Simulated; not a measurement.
# TaSb2: what a guessed cell relaxes into, part 2 of 3

The task: take a trial cell of TaSb2 to zero force and stress.

DFT PBE, scalar-relativistic, plane waves, PAW. The steps go on from the part before.

**4. Full relaxation**

The end of the coarse run is the new start.

Input file input.yaml:

```yaml
crystal:
  lattice:
    - [3.2857431428, 0.0, 0.0]
    - [-1.6428715714, 2.8455370319, 0.0]
    - [0.0, 0.0, 30.35491096]
  atoms:
    - { symbol: Ta, position: [0.0, 0.0, 0.2964923867] }
    - { symbol: Sb, position: [0.3333333333, 0.6666666667, 0.2237324583] }
    - { symbol: Sb, position: [0.6666666667, 0.3333333333, 0.3692523152] }
  periodic: [true, true, false]
basis:
  ecutwfc: 420
kpoints:
  mp_grid: { grid: [18, 18, 1] }
hamiltonian:
  xc: pbe
scf:
  occupations: { method: gaussian, width: 0.1 }
output:
  forces: true
  stress: true
  eigenvalues: true
relax:
  adjacent_minimum: "off"
  f_tol: 0.01
  max_steps: 80
  cell: { stress_2d_tol: 0.02 }
```

On the command line:

```sh
$ dft run input.yaml --threads 1 --pin off --max-ram 2048MiB --backend cpu --events-out ev --progress --plain --runs-dir out
```

The log of the run:

```text
Warning: crystal.periodic: the lattice vector that does not repeat stood 0.000° off the slab's normal, 30.355 Å along it as the deck builds it. The run solves the slab on a vector along the normal, 32.634 Å long, with every atom where it was (on the deck's vector they left 25.94 Å outside them, and the widest stretch free of ions among them is 2.21 Å). A fractional position that the run reports is one of the run's cell, which starts as this one, and not of the deck's: it goes into a deck with that cell's vectors. The slab on that cell runs as it stands in a deck that lists each atom with its symbol and moment, types crystal.periodic and leaves out crystal.checkpoint, crystal.saddle_side, crystal.structure_sha256, crystal.space_group, crystal.setting, crystal.reduce_to_primitive, crystal.supercell, crystal.defects and each atom's wyckoff. Where those keys changed the vectors of the plane, lay the indices of each lattice_plane and lattice_line anew on these rows. Along the normal they count this vector already. An outside_sphere can name other atoms there (type this run's as sites). In the order of the run's atom list the slab is: crystal.lattice: [[3.2857431428, 0.0, 0.0], [-1.6428715714, 2.8455370319, 0.0], [0.0, -0.0, 32.63448459822288]]; position: [0.0, 0.0, 0.27578189480848997]; position: [0.33333333330000003, 0.6666666667000001, 0.20810436978460015]; position: [0.6666666667, 0.3333333333, 0.34345941992539464];
Warning: RAYON_NUM_THREADS=1 ignored (pool sized by the plan → 1); use --threads N
crystal.periodic: the lattice vector that does not repeat stood 0.000° off the slab's normal, 30.355 Å along it as the deck builds it. The run solves the slab on a vector along the normal, 32.634 Å long, with every atom where it was (on the deck's vector they left 25.94 Å outside them, and the widest stretch free of ions among them is 2.21 Å). A fractional position that the run reports is one of the run's cell, which starts as this one, and not of the deck's: it goes into a deck with that cell's vectors. The slab on that cell runs as it stands in a deck that lists each atom with its symbol and moment, types crystal.periodic and leaves out crystal.checkpoint, crystal.saddle_side, crystal.structure_sha256, crystal.space_group, crystal.setting, crystal.reduce_to_primitive, crystal.supercell, crystal.defects and each atom's wyckoff. Where those keys changed the vectors of the plane, lay the indices of each lattice_plane and lattice_line anew on these rows. Along the normal they count this vector already. An outside_sphere can name other atoms there (type this run's as sites). In the order of the run's atom list the slab is: crystal.lattice: [[3.2857431428, 0.0, 0.0], [-1.6428715714, 2.8455370319, 0.0], [0.0, -0.0, 32.63448459822288]]; position: [0.0, 0.0, 0.27578189480848997]; position: [0.33333333330000003, 0.6666666667000001, 0.20810436978460015]; position: [0.6666666667, 0.3333333333, 0.34345941992539464];
Engine: dft, aarch64-unknown-linux-gnu
Pseudopotentials: kind: paw
Pseudopotential: Ta, paw, valence charge 13, recommended cutoff 420 eV (normal), Ta.paw
Pseudopotential: Sb, paw, valence charge 15, recommended cutoff 420 eV (normal), Sb.paw
Functional definition: PBE
  parameter kappa = 0.804
  parameter beta = 0.06672455060314922
  exchange = pbe_x(kappa = kappa, mu = beta*pi^2/3)
  correlation = pbe_c(beta = beta)
Crystal: 3 atoms, lattice volume = 305.123 Å³
Basis set: ecut = 420 eV, 6073 PW (Γ), exchange–correlation on 48×48×450 points (8 copies of the dense FFT grid, shifted against one another)
Bands: 26, of which v1, the nominal top of the filled ones, is band 22 counted from 1 (21 counted from 0)
Symmetry: 12 space group operations
Space group: P-3m1 (ITA 164), of the structure as read, at distance tolerance 6.7e-5 Å
k-points: 37 of 324
Non-local potential: Ta, projectors of the file, l = 0: 3, l = 1: 2, l = 2: 2, l = 3: 1
Non-local potential: Sb, projectors of the file, l = 0: 2, l = 1: 2, l = 2: 2, l = 3: 2
PAW form: soft (Blöchl's): semilocal exchange-correlation on the pseudo side does not see the compensation charge
PAW one-centre angular grid: Ta, 590 points (default); XC on 64 Gauss nodes
PAW one-centre angular grid: Sb, 590 points (default); XC on 64 Gauss nodes
Initial density: superposition of atomic densities (neutral atoms: chi_scale 0, normalization atom), corrected by the library's trained network
Initial wavefunctions: pseudopotential atomic-orbital guess
Functional: x = pbe(κ = 0.804, μ = 0.2195149727645171), c = pbe(β = 0.06672455060314922)
SCF iter   1: F=—  HF=-22900.926818 eV  |F-HF|=—  |Δ(HF+E_count)|=         —  Δρ=2.97e-3  dr2=1.47e-1  ethr=1.77e-3  ⟨swp⟩=13.2  Hψ=6745  notcnv=0
preconditioner: auto → LDOS  [metal: Δε(μ)=0.054 eV  Ē_g=6.551 eV  σ=0.100 eV  W_gap=0.30  n_scr=20 (ndim 8)  ℏωp=8.2 eV  f_vac=0.731  D(μ)=1.50/eV (n_scr^D=8)  β→1.0]
SCF iter   2: F=—  HF=-22900.931852 eV  |F-HF|=—  |Δ(HF+E_count)|=   5.03e-3  Δρ=2.53e-3  dr2=1.79e-1  ethr=3.41e-4  ⟨swp⟩=3.5  Hψ=2052  notcnv=0  defer=8
SCF iter   3: F=—  HF=-22900.914274 eV  |F-HF|=—  |Δ(HF+E_count)|=   1.76e-2  Δρ=3.92e-4  dr2=2.50e-3  ethr=3.41e-4  ⟨swp⟩=2.9  Hψ=1433  notcnv=0  defer=8
SCF iter   4: F=—  HF=-22900.914144 eV  |F-HF|=—  |Δ(HF+E_count)|=   1.30e-4  Δρ=1.29e-4  dr2=4.54e-5  ethr=5.81e-6  ⟨swp⟩=3.8  Hψ=1676  notcnv=0  defer=8
SCF iter   5: F=—  HF=-22900.914096 eV  |F-HF|=—  |Δ(HF+E_count)|=   4.77e-5  Δρ=4.27e-5  dr2=4.33e-6  ethr=1.06e-7  ⟨swp⟩=4.0  Hψ=2336  notcnv=0  defer=8
SCF iter   6: F=—  HF=-22900.914097 eV  |F-HF|=—  |Δ(HF+E_count)|=   6.94e-7  Δρ=1.08e-5  dr2=3.32e-7  ethr=1.01e-8  ⟨swp⟩=3.6  Hψ=2222  notcnv=0  defer=8
iter 7 did not close the SCF: its close was put off until two iterations running show no level that it waits for move by more than its bar (scf_convergence_deferred on its scf_iter line)
SCF iter   7: F=-22900.914097 eV  HF=-22900.914097 eV  |F-HF|=5.41e-8  |Δ(HF+E_count)|=   7.92e-7  Δρ=2.92e-6  dr2=2.57e-8  ethr=2.33e-10  ⟨swp⟩=15.5  Hψ=6259  notcnv=0
iter 8 did not close the SCF: its close was put off until two iterations running show no level that it waits for move by more than its bar (scf_convergence_deferred on its scf_iter line)
SCF iter   8: F=-22900.914097 eV  HF=-22900.914097 eV  |F-HF|=6.98e-9  |Δ(HF+E_count)|=   5.44e-8  Δρ=1.14e-6  dr2=7.16e-9  ethr=5.98e-11  ⟨swp⟩=5.0  Hψ=4215  notcnv=0
SCF iter   9: F=-22900.914097 eV  HF=-22900.914097 eV  |F-HF|=2.95e-9  |Δ(HF+E_count)|=   8.49e-9  Δρ=3.99e-7  dr2=1.28e-9  ethr=1.67e-11  ⟨swp⟩=3.3  Hψ=3486  notcnv=0
SCF 1 converged in 9 iterations: F = -22900.914097 eV  dr2 = 1.28e-9
relax step   1: F+E_penalty+E_count = -22900.91409740 eV  Δ(F+E_penalty+E_count) = +0.000e0 eV  max|allowed force component| = 1.509e-2 eV/Å  Δτ_max = 0.0000 Å  P = -0.129 N/m  Ω = 305.123 Å³  fix = [c, alpha, beta]  reactions: c -0.000 N/m  (9 SCF iters, dr2 threshold 1.00e-7 eV, accepted)
Crystal: 3 atoms, lattice volume = 304.628 Å³
Initial density: handed on by an earlier stage of this run
Initial wavefunctions: those handed on with the density
iter 1 solved again at ethr=9.76e-7 eV; its pass at ethr=3.10e-3 eV (dr2=4.20e-4 eV) is discarded
SCF iter   1: F=—  HF=-22900.914215 eV  |F-HF|=—  |Δ(HF+E_count)|=         —  Δρ=1.85e-4  dr2=4.45e-4  ethr=9.76e-7  ⟨swp⟩=4.0  Hψ=7064  notcnv=0
preconditioner: auto → LDOS  [metal: Δε(μ)=0.025 eV  Ē_g=6.530 eV  σ=0.100 eV  W_gap=0.14  n_scr=20 (ndim 8)  ℏωp=8.2 eV  f_vac=0.731  D(μ)=1.57/eV (n_scr^D=10)  β→1.0]
SCF iter   2: F=—  HF=-22900.914187 eV  |F-HF|=—  |Δ(HF+E_count)|=   2.79e-5  Δρ=8.78e-5  dr2=2.25e-4  ethr=9.76e-7  ⟨swp⟩=3.1  Hψ=1327  notcnv=0
SCF iter   3: F=—  HF=-22900.914175 eV  |F-HF|=—  |Δ(HF+E_count)|=   1.20e-5  Δρ=3.80e-5  dr2=2.84e-5  ethr=5.24e-7  ⟨swp⟩=3.0  Hψ=1465  notcnv=0
SCF iter   4: F=—  HF=-22900.914177 eV  |F-HF|=—  |Δ(HF+E_count)|=   2.14e-6  Δρ=8.37e-6  dr2=7.74e-7  ethr=6.62e-8  ⟨swp⟩=3.5  Hψ=1908  notcnv=0
SCF iter   5: F=—  HF=-22900.914074 eV  |F-HF|=—  |Δ(HF+E_count)|=   1.03e-4  Δρ=2.49e-6  dr2=2.15e-8  ethr=1.80e-9  ⟨swp⟩=3.6  Hψ=1853  notcnv=0
iter 6 did not close the SCF: its close was put off until two iterations running show no level that it waits for move by more than its bar (scf_convergence_deferred on its scf_iter line)
SCF iter   6: F=-22900.914074 eV  HF=-22900.914074 eV  |F-HF|=1.76e-9  |Δ(HF+E_count)|=   6.10e-8  Δρ=1.03e-6  dr2=2.41e-9  ethr=4.65e-11  ⟨swp⟩=12.5  Hψ=5795  notcnv=0
iter 7 did not close the SCF: its close was put off until two iterations running show no level that it waits for move by more than its bar (scf_convergence_deferred on its scf_iter line)
SCF iter   7: F=-22900.914074 eV  HF=-22900.914074 eV  |F-HF|=1.16e-9  |Δ(HF+E_count)|=   1.52e-9  Δρ=2.65e-7  dr2=1.88e-10  ethr=5.60e-12  ⟨swp⟩=3.7  Hψ=3787  notcnv=0
SCF iter   8: F=-22900.914074 eV  HF=-22900.914074 eV  |F-HF|=3.27e-11  |Δ(HF+E_count)|=   1.31e-9  Δρ=6.19e-8  dr2=1.04e-11  ethr=1.00e-12  ⟨swp⟩=3.7  Hψ=3522  notcnv=0
SCF 2 converged in 8 iterations: F = -22900.914074 eV  dr2 = 1.04e-11
relax step   2: F+E_penalty+E_count = -22900.91407375 eV  Δ(F+E_penalty+E_count) = +2.365e-5 eV  max|allowed force component| = 3.081e-2 eV/Å  Δτ_max = 0.0043 Å  P = +0.106 N/m  Ω = 304.628 Å³  energy of the carried Pulay correction = +3.291e-5 eV  fix = [c, alpha, beta]  (8 SCF iters, dr2 threshold 2.00e-8 eV, rejected (line search))
Crystal: 3 atoms, lattice volume = 304.802 Å³
iter 1 solved again at ethr=3.18e-7 eV; its pass at ethr=3.10e-3 eV (dr2=1.37e-4 eV) is discarded
SCF iter   1: F=—  HF=-22900.914289 eV  |F-HF|=—  |Δ(HF+E_count)|=         —  Δρ=1.23e-4  dr2=1.43e-4  ethr=3.18e-7  ⟨swp⟩=3.2  Hψ=6439  notcnv=0
preconditioner: auto → LDOS  [metal: Δε(μ)=0.014 eV  Ē_g=6.524 eV  σ=0.100 eV  W_gap=0.08  n_scr=20 (ndim 8)  ℏωp=8.2 eV  f_vac=0.730  D(μ)=1.55/eV (n_scr^D=8)  β→1.0]
SCF iter   2: F=—  HF=-22900.914276 eV  |F-HF|=—  |Δ(HF+E_count)|=   1.32e-5  Δρ=4.60e-5  dr2=5.02e-5  ethr=3.18e-7  ⟨swp⟩=3.0  Hψ=1340  notcnv=0
SCF iter   3: F=—  HF=-22900.914285 eV  |F-HF|=—  |Δ(HF+E_count)|=   9.22e-6  Δρ=2.21e-5  dr2=1.13e-5  ethr=1.17e-7  ⟨swp⟩=3.1  Hψ=1418  notcnv=0
SCF iter   4: F=—  HF=-22900.914283 eV  |F-HF|=—  |Δ(HF+E_count)|=   2.30e-6  Δρ=5.51e-6  dr2=4.38e-7  ethr=2.63e-8  ⟨swp⟩=3.6  Hψ=1913  notcnv=0
SCF iter   5: F=—  HF=-22900.914178 eV  |F-HF|=—  |Δ(HF+E_count)|=   1.05e-4  Δρ=1.60e-6  dr2=3.80e-8  ethr=1.02e-9  ⟨swp⟩=2.8  Hψ=1428  notcnv=0
SCF iter   6: F=—  HF=-22900.914178 eV  |F-HF|=—  |Δ(HF+E_count)|=   2.68e-8  Δρ=2.49e-7  dr2=1.00e-10  ethr=8.85e-11  ⟨swp⟩=3.2  Hψ=1556  notcnv=0
SCF iter   7: F=—  HF=-22900.914178 eV  |F-HF|=—  |Δ(HF+E_count)|=   3.36e-9  Δρ=8.01e-8  dr2=1.08e-11  ethr=1.00e-12  ⟨swp⟩=4.1  Hψ=2260  notcnv=0
SCF iter   8: F=—  HF=-22900.914178 eV  |F-HF|=—  |Δ(HF+E_count)|=  4.15e-10  Δρ=3.62e-8  dr2=4.10e-12  ethr=1.00e-12  ⟨swp⟩=15.2  Hψ=7821  notcnv=0
iter 9 did not close the SCF: its close was put off until two iterations running show no level that it waits for move by more than its bar (scf_convergence_deferred on its scf_iter line)
SCF iter   9: F=-22900.914178 eV  HF=-22900.914178 eV  |F-HF|=6.55e-11  |Δ(HF+E_count)|=  3.27e-11  Δρ=4.82e-9  dr2=5.65e-14  ethr=1.00e-12  ⟨swp⟩=7.7  Hψ=4818  notcnv=0
SCF iter  10: F=-22900.914178 eV  HF=-22900.914178 eV  |F-HF|=6.55e-11  |Δ(HF+E_count)|=  1.82e-11  Δρ=9.09e-10  dr2=4.93e-15  ethr=1.00e-12  ⟨swp⟩=5.8  Hψ=4214  notcnv=0
SCF 3 converged in 10 iterations: F = -22900.914178 eV  dr2 = 4.93e-15
relax step   3: F+E_penalty+E_count = -22900.91417839 eV  Δ(F+E_penalty+E_count) = -8.098e-5 eV  max|allowed force component| = 6.541e-4 eV/Å  Δτ_max = 0.0010 Å  P = -0.016 N/m  Ω = 304.802 Å³  energy of the carried Pulay correction = +2.136e-5 eV  fix = [c, alpha, beta]  reactions: c -0.000 N/m  (10 SCF iters, accepted)
Initial wavefunctions: pseudopotential atomic-orbital guess (no wavefunctions were taken with the density)
iter 1 solved again at ethr=1.12e-7 eV; its pass at ethr=3.10e-3 eV (dr2=4.81e-5 eV) is discarded
SCF iter   1: F=—  HF=-22900.914254 eV  |F-HF|=—  |Δ(HF+E_count)|=         —  Δρ=7.20e-7  dr2=1.02e-9  ethr=1.12e-7  ⟨swp⟩=7.1  Hψ=11459  notcnv=0
eigensolver tolerance schedule: the retry pair's looser diagonalisation over-reported the residual by 46981.39 of it (diagonalisation noise at an unbounded share of the residual, at the tolerance the schedule requests for it); recorded, not acted on — ethr = c·dr2/N_el stays at c = 1.0e-1
preconditioner: auto → LDOS  [metal: Δε(μ)=0.017 eV  Ē_g=6.523 eV  σ=0.100 eV  W_gap=0.09  n_scr=20 (ndim 8)  ℏωp=8.2 eV  f_vac=0.731  D(μ)=1.55/eV (n_scr^D=8)  β→1.0]
SCF iter   2: F=—  HF=-22900.914160 eV  |F-HF|=—  |Δ(HF+E_count)|=   9.45e-5  Δρ=5.71e-7  dr2=2.68e-9  ethr=2.38e-12  ⟨swp⟩=7.3  Hψ=4405  notcnv=0
SCF iter   3: F=—  HF=-22900.914160 eV  |F-HF|=—  |Δ(HF+E_count)|=  9.24e-10  Δρ=2.10e-7  dr2=1.54e-10  ethr=2.38e-12  ⟨swp⟩=3.6  Hψ=1995  notcnv=0
SCF iter   4: F=—  HF=-22900.914160 eV  |F-HF|=—  |Δ(HF+E_count)|=  1.46e-11  Δρ=1.22e-7  dr2=1.54e-10  ethr=1.00e-12  ⟨swp⟩=2.7  Hψ=1330  notcnv=0
SCF iter   5: F=—  HF=-22900.914160 eV  |F-HF|=—  |Δ(HF+E_count)|=  7.28e-12  Δρ=3.05e-8  dr2=3.74e-12  ethr=1.00e-12  ⟨swp⟩=1.9  Hψ=1145  notcnv=0
SCF iter   6: F=-22900.914160 eV  HF=-22900.914160 eV  |F-HF|=2.18e-11  |Δ(HF+E_count)|=  8.00e-11  Δρ=1.15e-8  dr2=4.89e-13  ethr=1.00e-12  ⟨swp⟩=16.5  Hψ=7377  notcnv=0
SCF 4 converged in 6 iterations: F = -22900.914160 eV  dr2 = 4.89e-13
relax step   4: F+E_penalty+E_count = -22900.91415959 eV  Δ(F+E_penalty+E_count) = +1.880e-5 eV  max|allowed force component| = 6.510e-4 eV/Å  Δτ_max = 0.0000 Å  P = -0.016 N/m  Ω = 304.802 Å³  fix = [c, alpha, beta]  reactions: c -0.000 N/m  stress off target by 1.56e-2 N/m on what of the cell is left free  SCF on the basis re-selected at this cell (its energy is not comparable with the rows above)  (6 SCF iters)
basis re-selected at this cell: Δ(F+E_penalty+E_count) = +1.880e-5 eV, ΔP = -0.000 N/m vs the last step (what re-selecting the basis moved, of the pressure what is left beyond the Pulay correction that the steps carried, after the strain that the cell walked since its last selection, with what the two solves' SCF thresholds leave and, on support functions, any second-order correction that the steps lacked; it is no measure of the basis error at this ecutwfc). This SCF's stress stands 1.56e-2 N/m from its target on what of the cell is left free (relax.cell.stress_2d_tol is 2.00e-2 N/m) and its largest allowed force component is 6.51e-4 eV/Å (relax.f_tol is 1.00e-2 eV/Å): within both
SCF converged after 6 iterations
Free energy (F): -22900.914160 eV
Harris-Foulkes:  -22900.914160 eV  (|F-HF|=2.18e-11)
Internal energy: -22900.906386 eV  (E = F + TS)
E sigma→0 (E₀):  -22900.910273 eV
Entropy (-TS):   -0.007773 eV (-2.591 meV/atom)
Fermi energy:    -4.535605 eV
--- Per-component energies (eV) ---
  E_band       = -1178.800108
  E_kinetic    = 779.897790
  E_local      = -110246.550915  (includes V_loc(G=0)·N_el)
  E_nonlocal   = 738.809102
  E_hartree    = 54523.902268
  E_xc         = -495.314995
  E_vxc        = -396.480753  (∫ρ·V_xc dr)
  E_paw        = -17547.486622  (= ΣΔE_a)
  E_vpaw       = -1102.279998  (= ΣTr[D̂ρ^β])
  E_aug_tail   = 0.000154  (compensation charges beyond the density's cutoff)
  E_ewald      = 49345.836833
  E_smearing   = -0.007773  (= −TS)
  E_closure    = 0.000000  (closes the sum)
  Σ components = -22900.914160   (vs F -22900.914160, Δ=0.00e0)
--- Forces (eV/Å), atoms counted from 1 ---
  atom   1  Ta     0.00000000    -0.00000000     0.00000000
  atom   2  Sb     0.00000000     0.00000000     0.00065101
  atom   3  Sb    -0.00000000    -0.00000000    -0.00065101
  max |Σ_I F_I| component: 4.63e-18 eV/Å
--- 2D stress c σ (N/m, compression-positive) ---
       -0.015634      -0.000000      -0.000000
       -0.000000      -0.015634       0.000000
       -0.000000       0.000000      -0.000000
  P = ½ c Tr σ = -0.0156 N/m
--- Band table (eV; the first three rows and the last of 37) ---
  k-point 0: bands = ["-72.6259", "-39.1403", "-38.9794", "-38.9794", "-33.4168", "-33.4168", "-33.4152", "-33.4152", "-33.2658", "-33.2635", "-33.2532", "-33.2532", "-33.2501", "-33.2501", "-16.5700", "-15.8374", "-10.2408", "-7.2131", "-5.8861", "-4.6077", "-4.6077", "-2.9686", "-2.9686", "-0.9167 (-0.9175°)", "-0.6194", "0.4749"]
  k-point 1: bands = ["-72.6254", "-39.1390", "-38.9888", "-38.9817", "-33.4170", "-33.4155", "-33.4141", "-33.4125", "-33.2641", "-33.2620", "-33.2540", "-33.2535", "-33.2515", "-33.2504", "-16.5087", "-15.7878", "-10.1647", "-7.2075", "-5.8395", "-4.7038", "-4.5477", "-3.0632", "-3.0355", "-0.8986 (-0.8992°)", "-0.5512", "0.1898"]
  k-point 2: bands = ["-72.6240", "-39.1352", "-39.0158", "-38.9882", "-33.4176", "-33.4165", "-33.4060", "-33.4045", "-33.2593", "-33.2587", "-33.2558", "-33.2547", "-33.2543", "-33.2511", "-16.3259", "-15.6395", "-9.9403", "-7.1969", "-5.7098", "-4.9666", "-4.3771", "-3.3700", "-3.2125", "-1.0777 (-1.0778°)", "-0.4690", "-0.3582"]
  k-point 36: bands = ["-72.6082", "-39.1928", "-39.1928", "-39.0909", "-33.3712", "-33.3684", "-33.3684", "-33.3667", "-33.2822", "-33.2795", "-33.2795", "-33.2706", "-33.2039", "-33.2039", "-12.2901", "-12.2901", "-8.8365", "-8.3814", "-8.3814", "-7.5561", "-6.1244", "-6.1244", "-3.7297", "-3.7297", "-1.7866", "-0.5269"]
  ° read free of the cell's end (the report's vacuum.weakly_bound_levels)
--- Relaxed structure (3 steps of the walk, 2 accepted, 1 SCFs on fresh bases) ---
  F+E_penalty+E_count = -22900.91415959 eV   max|allowed force component| = 6.510e-4 eV/Å   (the final SCF, on the basis selected at the relaxed cell)
  cell:  # Å, volume = 304.8016 Å³
    - [3.2840134807501, 0.0, -2.4922337027216623e-82]
    - [-1.64200674037505, 2.844039100700145, 1.4614961689100715e-82]
    - [-2.4753232024828774e-81, 2.4701112452401295e-82, 32.63448459822288]
  atoms:
    - { symbol: Ta, position: [1.3877646921304564e-36, -1.8800688028412844e-36, 0.2757818948394949] }
    - { symbol: Sb, position: [0.3333333333333333, 0.6666666666666667, 0.20813389238635116] }
    - { symbol: Sb, position: [0.6666666666666666, 0.33333333333333337, 0.3434298972926386] }
```

Wall time 1.9 min (1 thread of Arm Neoverse V1, shared host); peak memory 0.63 GiB.

The steps of the relaxation:

| step | energy from step 1 (eV/cell) | largest force component (eV/Å) | area (Å²) |
| --- | --- | --- | --- |
| 1 | 0.0000 | 0.0151 | 9.350 |
| 2 | 0.0000 | 0.0308 | 9.335 |
| 3 | -0.0001 | 0.0007 | 9.340 |
| 4 | -0.0001 | 0.0007 | 9.340 |

Step 1 is the start. The plane-wave basis is chosen anew at step 4, where the geometry repeats and the energy can jump. Not accepted: step 2. The program itself set the box along c to 32.6 Å, to cut off the images.

|  | before | after |
| --- | --- | --- |
| a (Å) | 3.286 | 3.284 |
| b (Å) | 3.286 | 3.284 |
| γ (°) | 120.0 | 120.0 |
| area (Å²/atom) | 3.12 | 3.11 |
| thickness between outermost nuclei (Å) | 4.42 | 4.42 |
| shortest distance (Å) | 2.911 | 2.910 |
| layer group | p-3m1 (No. 72) | p-3m1 (No. 72) |

[end of part 2 of 3]
